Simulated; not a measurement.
# CHGa₂ (quartet): wB97M-V, HSE06, B2PLYP, RPA-PBE over vertical spin and charge gaps and displaced geometries, cc-pVDZ

How well do these functionals follow the top wave-function level for CHGa₂ (quartet) over vertical spin and charge gaps and displaced geometries?

Method: cc-pVDZ, all electrons in the functionals, frozen cores in the correlation of double hybrids and RPA; program: unnamed code, Gaussian basis.

To be run: wB97M-V, HSE06, B2PLYP, RPA-PBE, at charge 0, quartet; charge 0, doublet; charge 0, sextet; charge 1, triplet; charge 1, quintet; displaced geometry v1; displaced geometry v2 (not every functional at every point).

33 further runs of the same task are left out: 2 for a known fault of the program, 20 that didn't finish, 11 set aside as unsound or not needed. Runs told in other sessions of the task aren't counted.

## 1. What is computed

The geometry is a PBE0/def2-TZVP stationary point (not a proven minimum). No spin-orbit coupling is included. The filled d shell of Ga may be among the frozen orbitals whatever the setting's name suggests.

4 atoms, charge 0, spin multiplicity 4.

Atoms are counted from 1 here; the program's logs count them from 0.

Bond lengths: C1–Ga2 1.972 Å, Ga2–Ga3 2.656 Å, Ga2–H4 1.985 Å, Ga3–H4 1.826 Å. Angles: C1–Ga2–Ga3 152.3°, C1–Ga2–H4 108.9°, Ga3–Ga2–H4 43.4°, Ga2–Ga3–H4 48.3°, Ga2–H4–Ga3 88.3°.

No dispersion term is added; wB97M-V holds VV10 nonlocal correlation. HSE06 is the plane-wave form.

The geometry shown and the zero of energy belong to the point charge 0, quartet. The yardstick, UCCSD(T), and other wave-function levels (R restricted, U unrestricted, valence and pair active spaces) come from earlier runs.

## 2. wB97M-V, charge 0, quartet

File in.yaml:

```yaml
crystal:
  periodic: [false, false, false]
  atoms:
    - {symbol: C, position_ang: [0.000000, 0.562501, 2.898860]}
    - {symbol: Ga, position_ang: [0.000000, -0.184109, 1.073946]}
    - {symbol: Ga, position_ang: [0.000000, 0.068259, -1.569961]}
    - {symbol: H, position_ang: [0.000000, 1.310927, -0.231782]}
basis:
  gaussian: {orbitals: cc-pVDZ}
magnetization: {spin_polarized: true, initial_magnetization: 3}
hamiltonian: {xc: {name: wB97M-V}}
output: {orbitals: {seedname: orbitals}}
```

Command:

```console
dft run in.yaml --threads 1 --pin off --events-out ev --progress --plain --max-ram 2393MiB
```

Log, shortened:

```text
Functional definition: wB97M-V
  name "wB97M-V"
  cite "Mardirossian & Head-Gordon, J. Chem. Phys. 144, 214110 (2016) doi:10.1063/1.4952647"
  cite "Becke, J. Chem. Phys. 107, 8554 (1997) doi:10.1063/1.475007"
  cite "Vydrov & Van Voorhis, J. Chem. Phys. 133, 244103 (2010) doi:10.1063/1.3521275"
  # Of w^i u^j: cxij and so on, Table III.
[...]
  gx(w, u) = 1 - cx + cx01*u + cx10*w
  gss(w, u) = css00 + css04*u^4 + css10*w + css20*w^2 + css43*w^4*u^3
  gos(w, u) = cos00 + cos10*w + (cos20 + cos21*u)*w^2 + (cos60 + cos61*u)*w^6
[...]
      + integral(e_c_pw_mod_opposite_spin*gos(b97_w_opposite, b97_u_opposite)) + vv10(b, c)
823 factors; integrals over basis functions are off by at most 1.0e-3 eV
221 factors; integrals over basis functions are off by at most 1.1e-5 eV
[...]
mean field -105795.58002098 eV, -3887.9158549511 hartree, gradient 4.4e-5 eV, S^2 3.770371; 0 other end points of the search recorded, 0 dependent functions left out
reference -105795.58006102 eV, -3887.9158564226 hartree; 36, 33 occupied and 37, 40 virtual orbitals, 823 factors
Total energy: -105795.58006102 eV, -3887.9158564226 hartree
```

Wall time 27 s (1 thread of Arm Neoverse V1, shared host); peak memory 0.37 GiB.

From the report: ⟨S²⟩ of the determinant 3.770 (pure quartet: 3.75).

## 3. wB97M-V, charge 0, sextet

Changes to in.yaml since step 2:

```diff
@@ -9,3 +9,3 @@
   gaussian: {orbitals: cc-pVDZ}
-magnetization: {spin_polarized: true, initial_magnetization: 3}
+magnetization: {spin_polarized: true, initial_magnetization: 5}
 hamiltonian: {xc: {name: wB97M-V}}
```

Same command.

Log, shortened:

```text
Functional definition: wB97M-V
  name "wB97M-V"
  cite "Mardirossian & Head-Gordon, J. Chem. Phys. 144, 214110 (2016) doi:10.1063/1.4952647"
  cite "Becke, J. Chem. Phys. 107, 8554 (1997) doi:10.1063/1.475007"
  cite "Vydrov & Van Voorhis, J. Chem. Phys. 133, 244103 (2010) doi:10.1063/1.3521275"
  # Of w^i u^j: cxij and so on, Table III.
[...]
  gx(w, u) = 1 - cx + cx01*u + cx10*w
  gss(w, u) = css00 + css04*u^4 + css10*w + css20*w^2 + css43*w^4*u^3
  gos(w, u) = cos00 + cos10*w + (cos20 + cos21*u)*w^2 + (cos60 + cos61*u)*w^6
[...]
      + integral(e_c_pw_mod_opposite_spin*gos(b97_w_opposite, b97_u_opposite)) + vv10(b, c)
823 factors; integrals over basis functions are off by at most 1.0e-3 eV
221 factors; integrals over basis functions are off by at most 1.1e-5 eV
[...]
mean field -105793.02380218 eV, -3887.8219156431 hartree, gradient 9.7e-6 eV, S^2 8.772297; 3 other end points of the search recorded, 0 dependent functions left out
reference -105793.02383937 eV, -3887.8219170097 hartree; 37, 32 occupied and 36, 41 virtual orbitals, 823 factors
Total energy: -105793.02383937 eV, -3887.8219170097 hartree
```

Wall time 44 s (1 thread of Arm Neoverse V1, shared host); peak memory 0.39 GiB.

From the report: ⟨S²⟩ of the determinant 8.772 (pure sextet: 8.75).

From charge 0, quartet: +246.6 kJ/mol.

## 4. wB97M-V, charge 1, triplet

Changes to in.yaml since step 3:

```diff
@@ -9,4 +9,5 @@
   gaussian: {orbitals: cc-pVDZ}
-magnetization: {spin_polarized: true, initial_magnetization: 5}
+total_charge: 1
+magnetization: {spin_polarized: true, initial_magnetization: 2}
 hamiltonian: {xc: {name: wB97M-V}}
-output: {orbitals: {seedname: orbitals}}
+output: {forces: true, orbitals: {seedname: orbitals}}
```

Launched as before.

Log, shortened:

```text
Functional definition: wB97M-V
  name "wB97M-V"
  cite "Mardirossian & Head-Gordon, J. Chem. Phys. 144, 214110 (2016) doi:10.1063/1.4952647"
  cite "Becke, J. Chem. Phys. 107, 8554 (1997) doi:10.1063/1.475007"
  cite "Vydrov & Van Voorhis, J. Chem. Phys. 133, 244103 (2010) doi:10.1063/1.3521275"
  # Of w^i u^j: cxij and so on, Table III.
[...]
  gx(w, u) = 1 - cx + cx01*u + cx10*w
  gss(w, u) = css00 + css04*u^4 + css10*w + css20*w^2 + css43*w^4*u^3
  gos(w, u) = cos00 + cos10*w + (cos20 + cos21*u)*w^2 + (cos60 + cos61*u)*w^6
[...]
      + integral(e_c_pw_mod_opposite_spin*gos(b97_w_opposite, b97_u_opposite)) + vv10(b, c)
823 factors; integrals over basis functions are off by at most 1.0e-3 eV
221 factors; integrals over basis functions are off by at most 1.1e-5 eV
[...]
mean field -105787.57822297 eV, -3887.6217942983 hartree, gradient 3.6e-5 eV, S^2 2.381312; 6 other end points of the search recorded, 0 dependent functions left out
[...]
reference -105787.57826420 eV, -3887.6217958134 hartree; 35, 33 occupied and 38, 40 virtual orbitals, 823 factors
Total energy: -105787.57826420 eV, -3887.6217958134 hartree
Atom 0 at     0.000000     0.562501     2.898860 Å, force    -0.000000    -0.131557     0.211731 eV/Å
Atom 1 at     0.000000    -0.184109     1.073946 Å, force    -0.000000     1.115012     0.468514 eV/Å
Atom 2 at     0.000000     0.068259    -1.569961 Å, force     0.000000    -0.398662    -1.960653 eV/Å
Atom 3 at     0.000000     1.310927    -0.231782 Å, force     0.000000    -0.584793     1.280408 eV/Å
Dipole moment:    -0.000000     0.023606    -0.172146 e Å
```

Wall time 73 s (1 thread of Arm Neoverse V1, shared host); peak memory 0.39 GiB.

From the report: ⟨S²⟩ of the determinant 2.381 (pure triplet: 2.00).

From charge 0, quartet: +772.1 kJ/mol.

## 5. wB97M-V, charge 1, quintet

Changes to in.yaml since step 4:

```diff
@@ -10,3 +10,3 @@
 total_charge: 1
-magnetization: {spin_polarized: true, initial_magnetization: 2}
+magnetization: {spin_polarized: true, initial_magnetization: 4}
 hamiltonian: {xc: {name: wB97M-V}}
```

Launched as before.

Log, shortened:

```text
Functional definition: wB97M-V
  name "wB97M-V"
  cite "Mardirossian & Head-Gordon, J. Chem. Phys. 144, 214110 (2016) doi:10.1063/1.4952647"
  cite "Becke, J. Chem. Phys. 107, 8554 (1997) doi:10.1063/1.475007"
  cite "Vydrov & Van Voorhis, J. Chem. Phys. 133, 244103 (2010) doi:10.1063/1.3521275"
  # Of w^i u^j: cxij and so on, Table III.
[...]
  gx(w, u) = 1 - cx + cx01*u + cx10*w
  gss(w, u) = css00 + css04*u^4 + css10*w + css20*w^2 + css43*w^4*u^3
  gos(w, u) = cos00 + cos10*w + (cos20 + cos21*u)*w^2 + (cos60 + cos61*u)*w^6
[...]
      + integral(e_c_pw_mod_opposite_spin*gos(b97_w_opposite, b97_u_opposite)) + vv10(b, c)
823 factors; integrals over basis functions are off by at most 1.0e-3 eV
221 factors; integrals over basis functions are off by at most 1.1e-5 eV
[...]
mean field -105786.78712937 eV, -3887.5927221448 hartree, gradient 3.1e-5 eV, S^2 6.012620; 2 other end points of the search recorded, 0 dependent functions left out
[...]
reference -105786.78717035 eV, -3887.5927236505 hartree; 36, 32 occupied and 37, 41 virtual orbitals, 823 factors
Total energy: -105786.78717035 eV, -3887.5927236505 hartree
Atom 0 at     0.000000     0.562501     2.898860 Å, force    -0.000000    -0.428184    -0.528284 eV/Å
Atom 1 at     0.000000    -0.184109     1.073946 Å, force    -0.000000     0.952813     1.811318 eV/Å
Atom 2 at     0.000000     0.068259    -1.569961 Å, force     0.000000    -0.290949    -2.096753 eV/Å
Atom 3 at     0.000000     1.310927    -0.231782 Å, force    -0.000000    -0.233680     0.813719 eV/Å
Dipole moment:    -0.000000    -0.081424    -0.393770 e Å
```

Run time: 34 s. Hardware: 1 thread of Arm Neoverse V1, shared host; peak memory 0.36 GiB.

From the report: ⟨S²⟩ of the determinant 6.013 (pure quintet: 6.00).

From charge 0, quartet: +848.4 kJ/mol.

## 6. wB97M-V, displaced geometry v1

File in.yaml:

```yaml
crystal:
  periodic: [false, false, false]
  atoms:
    - {symbol: C, position_ang: [-0.020804, 0.550273, 2.928706]}
    - {symbol: Ga, position_ang: [-0.021637, -0.212480, 1.092639]}
    - {symbol: Ga, position_ang: [0.026327, 0.099198, -1.593881]}
    - {symbol: H, position_ang: [-0.076450, 1.279052, -0.225900]}
basis:
  gaussian: {orbitals: cc-pVDZ}
magnetization: {spin_polarized: true, initial_magnetization: 3}
hamiltonian: {xc: {name: wB97M-V}}
output: {orbitals: {seedname: orbitals}}
```

Launched as before.

Log, shortened:

```text
Functional definition: wB97M-V
  name "wB97M-V"
  cite "Mardirossian & Head-Gordon, J. Chem. Phys. 144, 214110 (2016) doi:10.1063/1.4952647"
  cite "Becke, J. Chem. Phys. 107, 8554 (1997) doi:10.1063/1.475007"
  cite "Vydrov & Van Voorhis, J. Chem. Phys. 133, 244103 (2010) doi:10.1063/1.3521275"
  # Of w^i u^j: cxij and so on, Table III.
[...]
  gx(w, u) = 1 - cx + cx01*u + cx10*w
  gss(w, u) = css00 + css04*u^4 + css10*w + css20*w^2 + css43*w^4*u^3
  gos(w, u) = cos00 + cos10*w + (cos20 + cos21*u)*w^2 + (cos60 + cos61*u)*w^6
[...]
      + integral(e_c_pw_mod_opposite_spin*gos(b97_w_opposite, b97_u_opposite)) + vv10(b, c)
823 factors; integrals over basis functions are off by at most 1.0e-3 eV
221 factors; integrals over basis functions are off by at most 1.3e-5 eV
[...]
mean field -105795.58506539 eV, -3887.9160403298 hartree, gradient 4.7e-5 eV, S^2 3.769698; 0 other end points of the search recorded, 0 dependent functions left out
reference -105795.58510548 eV, -3887.9160418032 hartree; 36, 33 occupied and 37, 40 virtual orbitals, 823 factors
Total energy: -105795.58510548 eV, -3887.9160418032 hartree
```

Run time: 26 s. Hardware: 1 thread of Arm Neoverse V1, shared host; peak memory 0.37 GiB.

From the report: ⟨S²⟩ of the determinant 3.770 (pure quartet: 3.75).

From charge 0, quartet: -0.5 kJ/mol.

## 7. wB97M-V, displaced geometry v2

File in.yaml:

```yaml
crystal:
  periodic: [false, false, false]
  atoms:
    - {symbol: C, position_ang: [0.115791, 0.570194, 2.891854]}
    - {symbol: Ga, position_ang: [-0.049083, -0.168042, 1.078533]}
    - {symbol: Ga, position_ang: [0.027537, 0.051902, -1.573554]}
    - {symbol: H, position_ang: [0.110646, 1.239301, -0.217161]}
basis:
  gaussian: {orbitals: cc-pVDZ}
magnetization: {spin_polarized: true, initial_magnetization: 3}
hamiltonian: {xc: {name: wB97M-V}}
output: {orbitals: {seedname: orbitals}}
```

Launched as before.

Log, shortened:

```text
Functional definition: wB97M-V
  name "wB97M-V"
  cite "Mardirossian & Head-Gordon, J. Chem. Phys. 144, 214110 (2016) doi:10.1063/1.4952647"
  cite "Becke, J. Chem. Phys. 107, 8554 (1997) doi:10.1063/1.475007"
  cite "Vydrov & Van Voorhis, J. Chem. Phys. 133, 244103 (2010) doi:10.1063/1.3521275"
  # Of w^i u^j: cxij and so on, Table III.
[...]
  gx(w, u) = 1 - cx + cx01*u + cx10*w
  gss(w, u) = css00 + css04*u^4 + css10*w + css20*w^2 + css43*w^4*u^3
  gos(w, u) = cos00 + cos10*w + (cos20 + cos21*u)*w^2 + (cos60 + cos61*u)*w^6
[...]
      + integral(e_c_pw_mod_opposite_spin*gos(b97_w_opposite, b97_u_opposite)) + vv10(b, c)
823 factors; integrals over basis functions are off by at most 1.0e-3 eV
221 factors; integrals over basis functions are off by at most 1.2e-5 eV
[...]
mean field -105795.56306774 eV, -3887.9152319313 hartree, gradient 6.0e-5 eV, S^2 3.772049; 0 other end points of the search recorded, 0 dependent functions left out
reference -105795.56310776 eV, -3887.9152334017 hartree; 36, 33 occupied and 37, 40 virtual orbitals, 823 factors
Total energy: -105795.56310776 eV, -3887.9152334017 hartree
```

Run time: 27 s. Hardware: 1 thread of Arm Neoverse V1, shared host; peak memory 0.37 GiB.

From the report: ⟨S²⟩ of the determinant 3.772 (pure quartet: 3.75).

From charge 0, quartet: +1.6 kJ/mol.

## 8. HSE06, charge 0, quartet

File in.yaml:

```yaml
crystal:
  periodic: [false, false, false]
  atoms:
    - {symbol: C, position_ang: [0.000000, 0.562501, 2.898860]}
    - {symbol: Ga, position_ang: [0.000000, -0.184109, 1.073946]}
    - {symbol: Ga, position_ang: [0.000000, 0.068259, -1.569961]}
    - {symbol: H, position_ang: [0.000000, 1.310927, -0.231782]}
basis:
  gaussian: {orbitals: cc-pVDZ}
magnetization: {spin_polarized: true, initial_magnetization: 3}
hamiltonian: {xc: {name: HSE06}}
```

Launched as before.

Log, shortened:

```text
Functional definition: HSE06
  name "HSE06"
  cite "Heyd, Scuseria & Ernzerhof, J. Chem. Phys. 118, 8207 (2003) doi:10.1063/1.1564060"
  cite "Krukau, Vydrov, Izmaylov & Scuseria, J. Chem. Phys. 125, 224106 (2006) doi:10.1063/1.2404663"
  cite "Heyd & Scuseria, J. Chem. Phys. 120, 7274 (2004) doi:10.1063/1.1668634"
  cite "Ernzerhof & Perdew, J. Chem. Phys. 109, 3313 (1998) doi:10.1063/1.476928"
  cite "Perdew, Burke & Ernzerhof, Phys. Rev. Lett. 77, 3865 (1996) doi:10.1103/PhysRevLett.77.3865"
  parent pbe
[...]
  # The whole range is PBE's own exchange, as in plane waves. The composition of these papers is wPBEh.
[...]
823 factors; integrals over basis functions are off by at most 1.0e-3 eV
66 factors; integrals over basis functions are off by at most 5.5e-7 eV
[...]
mean field -105786.54544091 eV, -3887.5838402577 hartree, gradient 8.5e-5 eV, S^2 3.764416; 0 other end points of the search recorded, 0 dependent functions left out
reference -105786.54547617 eV, -3887.5838415534 hartree; 36, 33 occupied and 37, 40 virtual orbitals, 823 factors
Total energy: -105786.54547617 eV, -3887.5838415534 hartree
```

It took 6 s on 1 thread of Arm Neoverse V1, shared host.

From the report: ⟨S²⟩ of the determinant 3.764 (pure quartet: 3.75).

## 9. HSE06, charge 1, quintet

Changes to in.yaml since step 8:

```diff
@@ -9,3 +9,4 @@
   gaussian: {orbitals: cc-pVDZ}
-magnetization: {spin_polarized: true, initial_magnetization: 3}
+total_charge: 1
+magnetization: {spin_polarized: true, initial_magnetization: 4}
 hamiltonian: {xc: {name: HSE06}}
```

Same command.

Log, shortened:

```text
Functional definition: HSE06
  name "HSE06"
  cite "Heyd, Scuseria & Ernzerhof, J. Chem. Phys. 118, 8207 (2003) doi:10.1063/1.1564060"
  cite "Krukau, Vydrov, Izmaylov & Scuseria, J. Chem. Phys. 125, 224106 (2006) doi:10.1063/1.2404663"
  cite "Heyd & Scuseria, J. Chem. Phys. 120, 7274 (2004) doi:10.1063/1.1668634"
  cite "Ernzerhof & Perdew, J. Chem. Phys. 109, 3313 (1998) doi:10.1063/1.476928"
  cite "Perdew, Burke & Ernzerhof, Phys. Rev. Lett. 77, 3865 (1996) doi:10.1103/PhysRevLett.77.3865"
  parent pbe
[...]
  # The whole range is PBE's own exchange, as in plane waves. The composition of these papers is wPBEh.
[...]
823 factors; integrals over basis functions are off by at most 1.0e-3 eV
66 factors; integrals over basis functions are off by at most 5.5e-7 eV
[...]
mean field -105777.88718464 eV, -3887.2656552083 hartree, gradient 1.8e-5 eV, S^2 6.012329; 3 other end points of the search recorded, 0 dependent functions left out
reference -105777.88722451 eV, -3887.2656566736 hartree; 36, 32 occupied and 37, 41 virtual orbitals, 823 factors
Total energy: -105777.88722451 eV, -3887.2656566736 hartree
```

Run time: 12 s. Hardware: 1 thread of Arm Neoverse V1, shared host; peak memory 0.25 GiB.

From the report: ⟨S²⟩ of the determinant 6.012 (pure quintet: 6.00).

From charge 0, quartet: +835.4 kJ/mol.

## 10. HSE06, displaced geometry v1

File in.yaml:

```yaml
crystal:
  periodic: [false, false, false]
  atoms:
    - {symbol: C, position_ang: [-0.020804, 0.550273, 2.928706]}
    - {symbol: Ga, position_ang: [-0.021637, -0.212480, 1.092639]}
    - {symbol: Ga, position_ang: [0.026327, 0.099198, -1.593881]}
    - {symbol: H, position_ang: [-0.076450, 1.279052, -0.225900]}
basis:
  gaussian: {orbitals: cc-pVDZ}
magnetization: {spin_polarized: true, initial_magnetization: 3}
hamiltonian: {xc: {name: HSE06}}
```

Same command.

Log, shortened:

```text
Functional definition: HSE06
  name "HSE06"
  cite "Heyd, Scuseria & Ernzerhof, J. Chem. Phys. 118, 8207 (2003) doi:10.1063/1.1564060"
  cite "Krukau, Vydrov, Izmaylov & Scuseria, J. Chem. Phys. 125, 224106 (2006) doi:10.1063/1.2404663"
  cite "Heyd & Scuseria, J. Chem. Phys. 120, 7274 (2004) doi:10.1063/1.1668634"
  cite "Ernzerhof & Perdew, J. Chem. Phys. 109, 3313 (1998) doi:10.1063/1.476928"
  cite "Perdew, Burke & Ernzerhof, Phys. Rev. Lett. 77, 3865 (1996) doi:10.1103/PhysRevLett.77.3865"
  parent pbe
[...]
  # The whole range is PBE's own exchange, as in plane waves. The composition of these papers is wPBEh.
[...]
823 factors; integrals over basis functions are off by at most 1.0e-3 eV
64 factors; integrals over basis functions are off by at most 5.8e-7 eV
[...]
mean field -105786.54291342 eV, -3887.5837473740 hartree, gradient 8.7e-5 eV, S^2 3.764212; 0 other end points of the search recorded, 0 dependent functions left out
reference -105786.54294884 eV, -3887.5837486755 hartree; 36, 33 occupied and 37, 40 virtual orbitals, 823 factors
Total energy: -105786.54294884 eV, -3887.5837486755 hartree
```

Run time: 6 s. Hardware: 1 thread of Arm Neoverse V1, shared host.

From the report: ⟨S²⟩ of the determinant 3.764 (pure quartet: 3.75).

From charge 0, quartet: +0.2 kJ/mol.

## 11. B2PLYP, charge 0, quartet

File in.yaml:

```yaml
crystal:
  periodic: [false, false, false]
  atoms:
    - {symbol: C, position_ang: [0.000000, 0.562501, 2.898860]}
    - {symbol: Ga, position_ang: [0.000000, -0.184109, 1.073946]}
    - {symbol: Ga, position_ang: [0.000000, 0.068259, -1.569961]}
    - {symbol: H, position_ang: [0.000000, 1.310927, -0.231782]}
basis:
  gaussian: {orbitals: cc-pVDZ}
magnetization: {spin_polarized: true, initial_magnetization: 3}
hamiltonian: {xc: {name: B2PLYP}}
correlation: {electrons: outside_noble_gas}
```

The command is unchanged.

Log, shortened:

```text
Functional definition: B2PLYP
  name "B2PLYP"
  cite "Grimme, J. Chem. Phys. 124, 034108 (2006) doi:10.1063/1.2148954"
  cite "Becke, Phys. Rev. A 38, 3098 (1988) doi:10.1103/PhysRevA.38.3098"
  cite "Lee, Yang & Parr, Phys. Rev. B 37, 785 (1988) doi:10.1103/PhysRevB.37.785"
[...]
823 factors; integrals over basis functions are off by at most 1.0e-3 eV
[...]
mean field -105776.17545859 eV, -3887.2027504364 hartree, gradient 1.8e-6 eV, S^2 3.775176; 6 other end points of the search recorded, 0 dependent functions left out
29 core orbitals not correlated: weight in the atoms' cores, before any rotation towards them, 0.994 or more for the frozen orbitals, at most 0.009 for the correlated occupied ones
reference -105776.17559433 eV, -3887.2027554247 hartree; 7, 4 occupied and 37, 40 virtual orbitals, 823 factors
second order -6.09878188 eV of doubles, -0.00000000 eV of singles
Total energy: -105777.82226544 eV, -3887.2632694717 hartree
```

Run time: 15 s. Hardware: 1 thread of Arm Neoverse V1, shared host.

From the report: ⟨S²⟩ of the determinant 3.775 (pure quartet: 3.75).

## 12. B2PLYP, charge 0, sextet

Changes to in.yaml since step 11:

```diff
@@ -9,3 +9,3 @@
   gaussian: {orbitals: cc-pVDZ}
-magnetization: {spin_polarized: true, initial_magnetization: 3}
+magnetization: {spin_polarized: true, initial_magnetization: 5}
 hamiltonian: {xc: {name: B2PLYP}}
```

Same command.

Log, shortened:

```text
Functional definition: B2PLYP
  name "B2PLYP"
  cite "Grimme, J. Chem. Phys. 124, 034108 (2006) doi:10.1063/1.2148954"
  cite "Becke, Phys. Rev. A 38, 3098 (1988) doi:10.1103/PhysRevA.38.3098"
  cite "Lee, Yang & Parr, Phys. Rev. B 37, 785 (1988) doi:10.1103/PhysRevB.37.785"
[...]
823 factors; integrals over basis functions are off by at most 1.0e-3 eV
[...]
mean field -105773.84784952 eV, -3887.1172123807 hartree, gradient 1.9e-6 eV, S^2 8.774170; 4 other end points of the search recorded, 0 dependent functions left out
29 core orbitals not correlated: weight in the atoms' cores, before any rotation towards them, 0.991 or more for the frozen orbitals, at most 0.008 for the correlated occupied ones
reference -105773.84798184 eV, -3887.1172172434 hartree; 8, 3 occupied and 36, 41 virtual orbitals, 823 factors
second order -5.85674558 eV of doubles, -0.00000000 eV of singles
Total energy: -105775.42930315 eV, -3887.1753297295 hartree
```

Wall time 17 s (1 thread of Arm Neoverse V1, shared host); peak memory 0.26 GiB.

From the report: ⟨S²⟩ of the determinant 8.774 (pure sextet: 8.75).

From charge 0, quartet: +230.9 kJ/mol.

(Continued in part 2 of 2.)
